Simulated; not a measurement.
**Rh: rattled cells**

Aim: for Rh, compute energies and forces of randomly disturbed cells.

Program: an electronic-structure code. Level of theory: DFT PBEsol, scalar-relativistic, plane waves, PAW. These are calculated values, not measurements.

## 1. The starting structure

The structure is cubic, space group Fm-3m (No. 225). The conventional cell has a = 3.803 Å, b = 3.803 Å, c = 3.803 Å, α = 90.00°, β = 90.00°, γ = 90.00°. Rh (site symmetry m-3m) has 12 Rh at 2.69 Å in its first shell of neighbours.

Coordinates:

```cif
data_structure
_symmetry_space_group_name_H-M 'Fm-3m'
_symmetry_Int_Tables_number 225
_cell_length_a 3.8031
_cell_length_b 3.8031
_cell_length_c 3.8031
_cell_angle_alpha 90.000
_cell_angle_beta 90.000
_cell_angle_gamma 90.000
_cell_volume 55.01
loop_
_atom_site_label
_atom_site_type_symbol
_atom_site_symmetry_multiplicity
_atom_site_Wyckoff_symbol
_atom_site_fract_x
_atom_site_fract_y
_atom_site_fract_z
_atom_site_occupancy
Rh1 Rh 4 a 0.00000 0.00000 0.00000 1
```

The cell is taken as given, not relaxed at this level.

## 2. The reference: the undisturbed cell on the scan's mesh

Contents of input.yaml:

```yaml
crystal:
  lattice:
    - [0.0, 3.8031, -3.8031]
    - [3.8031, 3.8031, 0.0]
    - [3.8031, 0.0, -3.8031]
  atoms:
    - { symbol: Rh, position: [0.5, 0.0, 0.5] }
    - { symbol: Rh, position: [0.5, 0.5, 0.5] }
    - { symbol: Rh, position: [0.0, 0.0, 0.5] }
    - { symbol: Rh, position: [0.0, 0.5, 0.5] }
    - { symbol: Rh, position: [0.5, 0.0, 0.0] }
    - { symbol: Rh, position: [0.5, 0.5, 0.0] }
    - { symbol: Rh, position: [0.0, 0.0, 0.0] }
    - { symbol: Rh, position: [0.0, 0.5, 0.0] }
basis:
  ecutwfc: 420
kpoints:
  mp_grid: { grid: [12, 12, 12] }
hamiltonian:
  xc: pbesol
scf:
  occupations: { method: gaussian, width: 0.15 }
output:
  forces: true
  stress: true
  eigenvalues: true
  write_density: true
  write_potential: true
  elf: true
  volumetric_format: npy
```

On the command line:

```console
> dft run input.yaml --threads 2 --pin off --max-ram 5120MiB --backend cpu --events-out ev --progress --plain --runs-dir out
```

The log of the run:

```text
Warning: RAYON_NUM_THREADS=2 ignored (pool sized by the plan → 2); use --threads N
Engine: dft, aarch64-unknown-linux-gnu
Pseudopotentials: kind: paw
Pseudopotential: Rh, paw, valence charge 17, recommended cutoff 420 eV (normal), Rh.paw
Functional definition: PBEsol
  exchange = pbesol_x
  correlation = pbesol_c
Crystal: 8 atoms, lattice volume = 110.013 Å³
Basis set: ecut = 420 eV, 2109 PW (Γ), exchange–correlation on 72×72×72 points (8 copies of the dense FFT grid, shifted against one another)
Bands: 82, of which v1, the nominal top of the filled ones, is band 68 counted from 1 (67 counted from 0)
Symmetry: 384 space group operations
Space group: Fm-3m (ITA 225), of the structure as read, at distance tolerance 4.8e-5 Å
k-points: 72 of 1728
Non-local potential: Rh, projectors of the file, l = 0: 3, l = 1: 2, l = 2: 2, l = 3: 1
PAW form: soft (Blöchl's): semilocal exchange-correlation on the pseudo side does not see the compensation charge
PAW frozen core: Rh, regenerated for the run's functional, and the local potential with it (the file was generated under x = pbe(κ = 0.804, μ = 0.2195149727645171), c = pbe(β = 0.06672455060314922))
PAW one-centre angular grid: Rh, 590 points (default); XC on 64 Gauss nodes
Initial density: superposition of atomic densities (neutral atoms: chi_scale 0, normalization atom), corrected by the library's trained network
Initial wavefunctions: pseudopotential atomic-orbital guess
Functional: x = pbesol(κ = 0.804, μ = 0.12345679012345678), c = pbesol(β = 0.046)
SCF iter   1: F=—  HF=-50710.016667 eV  |F-HF|=—  |Δ(HF+E_count)|=         —  Δρ=9.74e-3  dr2=8.66e-2  ethr=1.77e-3  ⟨swp⟩=5.1  Hψ=18964  notcnv=0  defer=38
preconditioner: auto → Kerker (q_TF=auto, 2.826 Å⁻¹)  [metal: Δε(μ)=0.008 eV  Ē_g=6.495 eV  σ=0.150 eV  W_gap=0.03  n_scr=50 (ndim 8)  ℏωp=30.0 eV  f_vac=0.000  D(μ)=9.75/eV (n_scr^D=112)]
SCF iter   2: F=—  HF=-50710.000485 eV  |F-HF|=—  |Δ(HF+E_count)|=   1.62e-2  Δρ=4.34e-3  dr2=1.65e-2  ethr=6.37e-5  ⟨swp⟩=2.4  Hψ=9019  notcnv=0  defer=38
SCF iter   3: F=—  HF=-50709.993992 eV  |F-HF|=—  |Δ(HF+E_count)|=   6.49e-3  Δρ=7.72e-4  dr2=1.97e-4  ethr=1.21e-5  ⟨swp⟩=2.0  Hψ=8169  notcnv=0  defer=38
SCF iter   4: F=—  HF=-50709.993967 eV  |F-HF|=—  |Δ(HF+E_count)|=   2.53e-5  Δρ=1.17e-4  dr2=8.23e-6  ethr=1.45e-7  ⟨swp⟩=2.0  Hψ=7749  notcnv=0  defer=38
SCF iter   5: F=—  HF=-50709.993936 eV  |F-HF|=—  |Δ(HF+E_count)|=   3.07e-5  Δρ=1.99e-5  dr2=9.87e-8  ethr=6.05e-9  ⟨swp⟩=2.1  Hψ=9555  notcnv=0  defer=38
SCF iter   6: F=-50709.993936 eV  HF=-50709.993936 eV  |F-HF|=1.19e-9  |Δ(HF+E_count)|=   2.77e-8  Δρ=3.36e-6  dr2=7.49e-9  ethr=7.26e-11  ⟨swp⟩=9.7  Hψ=33560  notcnv=0
SCF 1 converged in 6 iterations: F = -50709.993936 eV  dr2 = 7.49e-9
SCF converged after 6 iterations
Free energy (F): -50709.993936 eV
Harris-Foulkes:  -50709.993936 eV  (|F-HF|=1.19e-9)
Internal energy: -50709.882494 eV  (E = F + TS)
E sigma→0 (E₀):  -50709.938215 eV
Entropy (-TS):   -0.111443 eV (-13.930 meV/atom)
Fermi energy:    22.231625 eV
--- Per-component energies (eV) ---
  E_band       = -701.676876
  E_kinetic    = 4584.278685
  E_local      = -12507.658999  (includes V_loc(G=0)·N_el)
  E_nonlocal   = 2850.070682
  E_hartree    = 4383.670666
  E_xc         = -1764.597380
  E_vxc        = -2223.323550  (∫ρ·V_xc dr)
  E_paw        = -28190.136142  (= ΣΔE_a)
  E_vpaw       = -2172.399161  (= ΣTr[D̂ρ^β])
  E_aug_tail   = 0.006471  (compensation charges beyond the density's cutoff)
  E_ewald      = -20067.726074
  E_core_change = 2.209598  (= ΣΔE_core)
  E_smearing   = -0.111443  (= −TS)
  E_closure    = 0.000000  (closes the sum)
  Σ components = -50709.993936   (vs F -50709.993936, Δ=0.00e0)
--- Forces (eV/Å), atoms counted from 1 ---
  atom   1  Rh     0.00000000     0.00000000    -0.00000000
  atom   2  Rh     0.00000000     0.00000000    -0.00000000
  atom   3  Rh     0.00000000    -0.00000000    -0.00000000
  atom   4  Rh     0.00000000    -0.00000000    -0.00000000
  atom   5  Rh     0.00000000     0.00000000    -0.00000000
  atom   6  Rh     0.00000000     0.00000000    -0.00000000
  atom   7  Rh     0.00000000     0.00000000     0.00000000
  atom   8  Rh     0.00000000    -0.00000000    -0.00000000
  max |Σ_I F_I| component: 4.97e-28 eV/Å
--- Stress (GPa, compression-positive) ---
       -5.107375       0.000000      -0.000000
       -0.000000      -5.107375      -0.000000
        0.000000       0.000000      -5.107375
  P = ⅓ Tr σ = -5.1074 GPa (-51.074 kbar)
--- Band table (eV; the first three rows and the last of 72) ---
  k-point 0: bands = ["-56.5834", "-56.4699", "-56.4699", "-56.4699", "-56.4699", "-56.4327", "-56.4327", "-56.4327", "-24.8083", "-24.8083", "-24.8083", "-24.8083", "-24.7650", "-24.7650", "-24.7650", "-24.3410", "-24.3410", "-24.3410", "-24.3410", "-24.3410", "-24.3410", "-24.1724", "-24.1724", "-24.1724", "-24.1724", "-24.1724", "-24.1724", "-24.1724", "-24.1724", "-24.0704", "-24.0704", "-24.0704", "14.1828", "15.8840", "15.8840", "15.8840", "16.0672", "16.0672", "16.0672", "16.0672", "16.2540", "16.2540", "16.2540", "19.0634", "19.0634", "19.0634", "19.0634", "19.0634", "19.0634", "19.0634", "19.0634", "19.1359", "19.1359", "19.1359", "21.2474", "21.2474", "22.7915", "22.7915", "22.7915", "22.8129", "22.8129", "22.8129", "22.8129", "22.8129", "22.8129", "22.8129", "22.8129", "22.8829", "22.8829", "22.8829", "22.8829", "23.2269", "23.2269", "23.2269", "23.2269", "23.2269", "23.2269", "25.4127", "25.4127", "25.4127", "30.8164", "30.8164"]
  k-point 1: bands = ["-56.5814", "-56.4718", "-56.4692", "-56.4692", "-56.4692", "-56.4334", "-56.4334", "-56.4334", "-24.8029", "-24.8029", "-24.8029", "-24.7961", "-24.7588", "-24.7588", "-24.7588", "-24.3455", "-24.3455", "-24.3455", "-24.3381", "-24.3381", "-24.3381", "-24.1803", "-24.1803", "-24.1803", "-24.1753", "-24.1753", "-24.1753", "-24.1707", "-24.1707", "-24.0834", "-24.0722", "-24.0722", "14.2533", "15.9298", "15.9298", "15.9298", "16.0838", "16.1205", "16.1205", "16.1205", "16.2951", "16.2951", "16.2951", "19.0155", "19.0155", "19.0155", "19.0823", "19.0823", "19.1040", "19.1133", "19.1133", "19.1133", "19.1640", "19.1640", "21.2314", "21.2314", "22.0379", "22.0379", "22.0379", "22.6116", "22.7320", "22.7320", "22.7320", "22.7516", "22.7516", "22.8167", "22.8167", "22.8167", "22.9398", "22.9398", "22.9398", "23.1856", "23.1856", "23.1856", "23.6534", "23.6534", "23.6534", "25.6137", "25.6137", "25.6137", "30.8410", "30.8410"]
  k-point 2: bands = ["-56.5758", "-56.4775", "-56.4674", "-56.4674", "-56.4674", "-56.4352", "-56.4352", "-56.4352", "-24.7873", "-24.7873", "-24.7873", "-24.7603", "-24.7413", "-24.7413", "-24.7413", "-24.3578", "-24.3578", "-24.3578", "-24.3298", "-24.3298", "-24.3298", "-24.2033", "-24.2033", "-24.2033", "-24.1839", "-24.1839", "-24.1839", "-24.1657", "-24.1657", "-24.1214", "-24.0773", "-24.0773", "14.4599", "16.0602", "16.0602", "16.0602", "16.1287", "16.2730", "16.2730", "16.2730", "16.4212", "16.4212", "16.4212", "18.8810", "18.8810", "18.8810", "19.0168", "19.1371", "19.1371", "19.2425", "19.2425", "19.2613", "19.2613", "19.2613", "21.1904", "21.1904", "21.2503", "21.2503", "21.2503", "21.9261", "22.2954", "22.2954", "22.2954", "22.5239", "22.5239", "22.5239", "22.5772", "22.5772", "22.8280", "22.8280", "22.8280", "23.1095", "23.1095", "23.1095", "24.4265", "24.4265", "24.4265", "26.0041", "26.0041", "26.0041", "30.9206", "30.9206"]
  k-point 71: bands = ["-56.4970", "-56.4970", "-56.4970", "-56.4970", "-56.4435", "-56.4435", "-56.4435", "-56.4435", "-24.6014", "-24.6014", "-24.6014", "-24.6014", "-24.5091", "-24.5091", "-24.5091", "-24.5091", "-24.5054", "-24.5054", "-24.5054", "-24.5054", "-24.2656", "-24.2656", "-24.2656", "-24.2656", "-24.2587", "-24.2587", "-24.2587", "-24.2587", "-24.1681", "-24.1681", "-24.1681", "-24.1681", "17.1006", "17.1006", "17.1006", "17.1006", "17.6284", "17.6284", "17.6284", "17.6284", "17.8099", "17.8099", "17.8099", "17.8099", "18.2089", "18.2089", "18.2089", "18.2089", "18.4397", "18.4397", "18.4397", "18.4397", "19.1479", "19.1479", "19.1479", "19.1479", "20.7633", "20.7633", "20.7633", "20.7633", "20.9594", "20.9594", "20.9594", "20.9594", "20.9659", "20.9659", "20.9659", "20.9659", "22.3456", "22.3456", "22.3456", "22.3456", "23.0327", "23.0327", "23.0327", "23.0327", "28.2509", "28.2509", "28.2509", "28.2509", "33.2918", "33.2918"]
```

Run time: 24 s. Hardware: 2 threads of Arm Neoverse V2, shared host; peak memory 0.68 GiB.

Density in a lattice plane of the grid's cell (edges 5.38 and 5.38 Å, at 0.000 of the third edge), which holds Rh.

Values in e/Å³, 12 rows by 12 columns:
```
 8.19  7.93  2.26  0.42  0.41  2.38  8.02  7.89  2.10  0.42  0.43  2.40
 1.32  2.26  1.17  0.41  0.28  0.44  1.33  2.26  1.14  0.41  0.29  0.43
 0.39  0.42  0.41  0.38  0.41  0.42  0.39  0.42  0.41  0.38  0.41  0.42
 1.12  0.41  0.28  0.41  1.11  2.11  1.15  0.41  0.28  0.41  1.14  2.10
 8.14  2.38  0.44  0.42  2.11  7.84  7.96  2.38  0.41  0.42  2.26  7.89
14.68  8.02  1.33  0.39  1.15  7.96 14.25  7.96  1.15  0.39  1.33  8.02
 8.14  7.89  2.26  0.42  0.41  2.38  7.96  7.84  2.11  0.42  0.44  2.38
 1.12  2.10  1.14  0.41  0.28  0.41  1.15  2.11  1.11  0.41  0.28  0.41
 0.39  0.42  0.41  0.38  0.41  0.42  0.39  0.42  0.41  0.38  0.41  0.42
 1.32  0.43  0.29  0.41  1.14  2.26  1.33  0.44  0.28  0.41  1.17  2.26
 8.19  2.40  0.43  0.42  2.10  7.89  8.02  2.38  0.41  0.42  2.26  7.93
15.13  8.19  1.32  0.39  1.12  8.14 14.68  8.14  1.12  0.39  1.32  8.19
```
Columns run along the first of these edges and rows up along the second, over one cell in 12 and 12 even steps from the bottom left corner. Atoms in the plane (fractional): Rh at (0.50, 0.50), Rh at (0.00, 0.50), Rh at (0.50, 0.00), Rh at (0.00, 0.00).

ELF in the same plane.

Ten even steps from ' ' (0.22) to '@' (0.77):
```
@@@@@@##==        --##@@@@@@@@##==        --##@@
%%@@%%##==..        ::**%%%%%%##==          --**
==++**++::            ..--++**++::            ..
  ......                  ......                
                                                
                  ....                    ....  
==..            ::++++++--..            ::==++++
%%**--          ==##%%%%%%**--        ..==##%%@@
@@@@##--        ==##@@@@@@@@##--        ==##@@@@
@@@@@@**::      ::**@@@@@@@@@@**::      ::**@@@@
@@@@@@##==        --##@@@@@@@@##==        --##@@
%%@@%%##==..        --**%%%%%%##==          --**
==++++==::            ..--++++++::            ..
    ....                    ....                
                                                
                  ......                  ......
==..            ::++**++--..            ::++**++
%%**--          ==##%%%%%%**::        ..==##%%@@
@@@@##--        ==##@@@@@@@@##--        ==##@@@@
@@@@@@**::      ::**@@@@@@@@@@**::      ::**@@@@
```
Columns run along the first of these edges and rows up along the second, over one cell in 24 and 20 even steps from the bottom left corner. Atoms in the plane (fractional): Rh at (0.50, 0.50), Rh at (0.00, 0.50), Rh at (0.50, 0.00), Rh at (0.00, 0.00).

Both are smooth fields of the valence electrons: close to the nuclei they are not physical.

The cell is repeated 8 times, 8 atoms in all. Reference values: F = -50709.9939 eV; pressure -5.11 GPa; largest force 0.000 eV/Å; gap on the mesh none (metal).

## 3. Next: rattled cells

All atoms are moved at random with no net shift, in some cells together with a random strain.

(Continued in part 2 of 2.)
